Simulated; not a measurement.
# BeAs+ (triplet): the correlation ladder at distance As1–Be2 = 2.331 Å, cc-pVDZ, part 2 of 2

Gaussian basis; cc-pVDZ, core rule «outside noble gas», up to 15 orbitals frozen.

## Step 8: CCSDT(Q) on UHF

in.yaml

```yaml
crystal:
  periodic: [false, false, false]
  atoms:
    - {symbol: As, position_ang: [0.000000, 0.000000, 0.000000]}
    - {symbol: Be, position_ang: [0.000000, 0.000000, 2.331000]}
basis:
  gaussian: {orbitals: cc-pVDZ}
total_charge: 1
magnetization: {spin_polarized: true, initial_magnetization: 2}
correlation: {method: ccsdt_q, electrons: outside_noble_gas}
```

Run with:

```bash
$ dft run in.yaml --threads 1 --pin off --events-out ev --progress --plain --max-ram 2393MiB
```

Standard output, shortened:

```text
Functional definition: HF
  name "HF"
  cite "Fock, Z. Phys. 61, 126 (1930) doi:10.1007/BF01340294"
  parent pbe
[...]
763 factors; integrals over basis functions are off by at most 2.1e-7 eV
[...]
mean field -61184.57920629 eV, -2248.4918134337 hartree, gradient 3.2e-6 eV, S^2 2.441895; 14 other end points of the search recorded, 0 dependent functions left out
determinant -61184.57920629 eV, -2248.4918134337 hartree, with singles and doubles -61187.31389116 eV, -2248.5923112490 hartree
determinant -61183.27493687 eV, -2248.4438824167 hartree, with singles and doubles -61185.77486301 eV, -2248.5357530078 hartree
determinant -61182.72356573 eV, -2248.4236199009 hartree, with singles and doubles -61184.93269141 eV, -2248.5048037726 hartree
determinant -61181.90301798 eV, -2248.3934653276 hartree, with singles and doubles -61184.88686906 eV, -2248.5031198322 hartree
determinant -61181.59031743 eV, -2248.3819737943 hartree, with singles and doubles -61184.49893763 eV, -2248.4888636151 hartree
determinant -61181.50169950 eV, -2248.3787171453 hartree, with singles and doubles -61184.40248283 eV, -2248.4853189666 hartree
determinant -61181.32842193 eV, -2248.3723493120 hartree, with singles and doubles -61183.82891660 eV, -2248.4642407962 hartree
15 core orbitals not correlated: weight in the atoms' cores, before any rotation towards them, 1.000 or more for the frozen orbitals, at most 0.000 for the correlated occupied ones
reference -61184.57920629 eV, -2248.4918134337 hartree; 4, 2 occupied and 22, 24 virtual orbitals, 763 factors
second order -1.99573937 eV of doubles, -0.00000000 eV of singles
cycle   1  -2.39225225 eV  change   -4.0e-1 eV  update   7.4e-2
[...]
cycle  25  -2.88432914 eV  change    5.5e-7 eV  update   1.9e-7
perturbative correction -0.00687639 eV, -0.0002527025 hartree
Total energy: -61187.47041181 eV, -2248.5980632771 hartree
```

Wall time 13 s (1 thread of Arm Neoverse V2, shared host).

From the report: ⟨S²⟩ of the determinant 2.442 (pure triplet: 2.00); correlation -2.8912 eV; T1 0.095; largest double amplitude 0.18.

## Step 9: CASSCF and MRCISD+Q, 4 electrons in 4 orbitals

in.yaml

```yaml
crystal:
  periodic: [false, false, false]
  atoms:
    - {symbol: As, position_ang: [0.000000, 0.000000, 0.000000]}
    - {symbol: Be, position_ang: [0.000000, 0.000000, 2.331000]}
basis:
  gaussian: {orbitals: cc-pVDZ}
total_charge: 1
magnetization: {spin_polarized: false, initial_magnetization: 2}
correlation: {method: fic_mrcisd_q, electrons: outside_noble_gas, active_space: {window: {electrons: 4, orbitals: 4}}}
```

Same command.

Standard output, shortened:

```text
Functional definition: HF
  name "HF"
  cite "Fock, Z. Phys. 61, 126 (1930) doi:10.1007/BF01340294"
  parent pbe
[...]
459 factors; integrals over basis functions are off by at most 8.0e-4 eV
[...]
mean field -61184.29164828 eV, -2248.4812458718 hartree, gradient 2.6e-6 eV, S^2 2.000000; 2 other end points of the search recorded, 0 dependent functions left out
reference -61184.29164828 eV, -2248.4812458718 hartree; 19, 17 occupied and 22, 24 virtual orbitals, 459 factors
state -61184.86215613 eV, -2248.5022116486 hartree
contracted CI cycle   1: correlation 0.00000000 eV, 0.0000000000 hartree, residual 9.66e0 eV
contracted CI cycle   2: correlation -2.32873815 eV, -0.0855795484 hartree, residual 1.53e0 eV
contracted CI cycle   3: correlation -2.40074287 eV, -0.0882256734 hartree, residual 5.06e-1 eV
contracted CI cycle   4: correlation -2.40975977 eV, -0.0885570382 hartree, residual 1.87e-1 eV
contracted CI cycle   5: correlation -2.41073671 eV, -0.0885929401 hartree, residual 5.97e-2 eV
contracted CI cycle   6: correlation -2.41083809 eV, -0.0885966656 hartree, residual 1.90e-2 eV
contracted CI cycle   7: correlation -2.41084805 eV, -0.0885970318 hartree, residual 5.77e-3 eV
contracted CI cycle   8: correlation -2.41084904 eV, -0.0885970680 hartree, residual 1.96e-3 eV
contracted CI cycle   9: correlation -2.41084916 eV, -0.0885970725 hartree, residual 6.83e-4 eV
state -61184.86215613 eV, -2248.5022116486 hartree; corrected -61187.45622054 eV, -2248.5975417573 hartree
Total energy: -61187.45622054 eV, -2248.5975417573 hartree
```

It took 1.1 s on 1 thread of Arm Neoverse V2, shared host.

From the report: 10 determinants; active occupations 1.85, 1.00, 1.00, 0.15.

## Step 10: CASSCF and NEVPT2, 4 electrons in 4 orbitals

Edit in.yaml of step 9 so:

```diff
@@ -9,2 +9,2 @@
 magnetization: {spin_polarized: false, initial_magnetization: 2}
-correlation: {method: fic_mrcisd_q, electrons: outside_noble_gas, active_space: {window: {electrons: 4, orbitals: 4}}}
+correlation: {method: sc_nevpt2, electrons: outside_noble_gas, active_space: {window: {electrons: 4, orbitals: 4}}}
```

Same command.

Standard output:

```text
Functional definition: HF
  name "HF"
  cite "Fock, Z. Phys. 61, 126 (1930) doi:10.1007/BF01340294"
  parent pbe
  exchange = exact_x
  correlation = 0
459 factors; integrals over basis functions are off by at most 8.0e-4 eV
mean field evaluation 1: about -61183.8619 eV, gradient 9.4e0 eV
mean field evaluation 2: about -61183.8763 eV, gradient 9.5e0 eV
mean field evaluation 4: about -61184.2835 eV, gradient 1.1e0 eV
mean field evaluation 8: about -61184.2916 eV, gradient 1.0e-3 eV
mean field evaluation 16: about -61183.1671 eV, gradient 6.1e-2 eV
mean field -61184.29164828 eV, -2248.4812458718 hartree, gradient 2.6e-6 eV, S^2 2.000000; 2 other end points of the search recorded, 0 dependent functions left out
reference -61184.29164828 eV, -2248.4812458718 hartree; 19, 17 occupied and 22, 24 virtual orbitals, 459 factors
state -61184.86215613 eV, -2248.5022116486 hartree
state -61184.86215613 eV, -2248.5022116486 hartree; corrected -61186.82899841 eV, -2248.5744917692 hartree
Total energy: -61186.82899841 eV, -2248.5744917692 hartree
```

Run time: 0.9 s. Hardware: 1 thread of Arm Neoverse V2, shared host.

From the report: 10 determinants; active occupations 1.85, 1.00, 1.00, 0.15.

## Step 11: Full CI

Edit in.yaml of step 10 so:

```diff
@@ -9,2 +9,2 @@
 magnetization: {spin_polarized: false, initial_magnetization: 2}
-correlation: {method: sc_nevpt2, electrons: outside_noble_gas, active_space: {window: {electrons: 4, orbitals: 4}}}
+correlation: {method: fci, electrons: outside_noble_gas}
```

Same command.

Standard output, shortened:

```text
Functional definition: HF
  name "HF"
  cite "Fock, Z. Phys. 61, 126 (1930) doi:10.1007/BF01340294"
  parent pbe
[...]
763 factors; integrals over basis functions are off by at most 2.1e-7 eV
[...]
mean field -61184.29165685 eV, -2248.4812461867 hartree, gradient 2.1e-6 eV, S^2 2.000000; 2 other end points of the search recorded, 0 dependent functions left out
[...]
determinant -61184.29165685 eV, -2248.4812461867 hartree, with singles and doubles -61187.30304742 eV, -2248.5919127492 hartree
determinant -61183.16320888 eV, -2248.4397764889 hartree, with singles and doubles -61185.76631375 eV, -2248.5354388285 hartree
15 core orbitals not correlated: weight in the atoms' cores, before any rotation towards them, 1.000 or more for the frozen orbitals, at most 0.000 for the correlated occupied ones
reference -61184.29165685 eV, -2248.4812461867 hartree; 4, 2 occupied and 22, 24 virtual orbitals, 763 factors
state -61187.46293133 eV, -2248.5977883743 hartree
Total energy: -61187.46293133 eV, -2248.5977883743 hartree
```

Wall time 13 s (1 thread of Arm Neoverse V2, shared host).

From the report: 1,689,344 determinants, symmetry A2.

## Step 12: Natural occupations

Natural occupations of the FCI state about the gap (report; correlated orbitals 1 to 10): 1.951, 1.846, 0.983, 0.983, 0.110, 0.028, 0.028, 0.019, 0.010, 0.010. The count of effectively unpaired electrons, Σ n²(2 − n)², is 2.14; a single determinant of this spin has 2.

## Step 13: All levels against the top one

The yardstick is full CI for this spin, exact in this basis with these frozen cores. Rows without a time come out of other runs: HF, MP2 and CCSD of CCSD(T), CCSDT of CCSDT(Q), CASSCF and MRCISD of the multireference runs.

Differences are taken before rounding.

```tsv
method	energy from the lowest RHF (meV)	from FCI (meV)	time
RHF	0.0	+3171.3	
UHF	-287.5	+2883.7	
RMP2	-2384.0	+787.3	
UMP2	-2283.3	+888.0	
CISD	-2910.9	+260.4	0.93 s
RCCSD	-3013.4	+157.9	
UCCSD	-3032.9	+138.4	
RCCSD(T)	-3130.6	+40.7	2.3 s
UCCSD(T)	-3131.8	+39.5	7.5 s
BCCD(T)	-3127.6	+43.6	2.4 s
RCCSDT	-3163.3	+8.0	
UCCSDT	-3171.9	-0.6	
RCCSDT(Q)	-3170.7	+0.5	5.5 s
UCCSDT(Q)	-3178.8	-7.5	13 s
CASSCF pair	-570.5	+2600.8	
NEVPT2 pair	-2537.4	+633.9	0.9 s
MRCISD pair	-2981.4	+189.9	
MRCISD+Q pair	-3164.6	+6.7	1.1 s
FCI	-3171.3	0	13 s
```

Among the levels timed on like hardware and quicker than the yardstick, those that no quicker one beats, quickest first: NEVPT2 pair (0.9 s, +633.9 meV); CISD (0.93 s, +260.4 meV); MRCISD+Q pair (1.1 s, +6.7 meV); RCCSDT(Q) (5.5 s, +0.5 meV).

## Step 14: Results

What follows sums up all 2 parts.

```
                         quantity                                                                    value
         FCI below the RHF energy                                                               -3.1713 eV
                    RMP2 from FCI                                                               +787.3 meV
                    UMP2 from FCI                                                               +888.0 meV
                   RCCSD from FCI                                                               +157.9 meV
                RCCSD(T) from FCI                                                                +40.7 meV
                UCCSD(T) from FCI                                                                +39.5 meV
               RCCSDT(Q) from FCI                                                                 +0.5 meV
               UCCSDT(Q) from FCI                                                                 -7.5 meV
             NEVPT2 pair from FCI                                                               +633.9 meV
           MRCISD+Q pair from FCI                                                                 +6.7 meV
levels within 1 kcal/mol (43 meV)  RCCSD(T), UCCSD(T), RCCSDT, UCCSDT, RCCSDT(Q), UCCSDT(Q), MRCISD+Q pair
                    T1 diagnostic                                                                    0.044
   effectively unpaired electrons                                                                     2.14
```

In words: RCCSD(T) misses by +40.7 meV, 1.3 % of the correlation energy. UCCSDT(Q) falls below full CI: unrestricted runs freeze a spin-polarised core, another one than full CI's, and coupled cluster isn't variational. Of the multireference levels listed MRCISD+Q pair comes nearest in total energy (+6.7 meV), which doesn't show that its space is the better one. These misses are within one basis, not against nature; the frozen cores of restricted and unrestricted runs differ, which can shift their rows.

For cost: RCCSDT(Q) gets within 0.5 meV in 5.5 s, where FCI took 13 s; the quickest level in the cost chart, NEVPT2 pair, takes 0.9 s and misses by 633.9 meV.
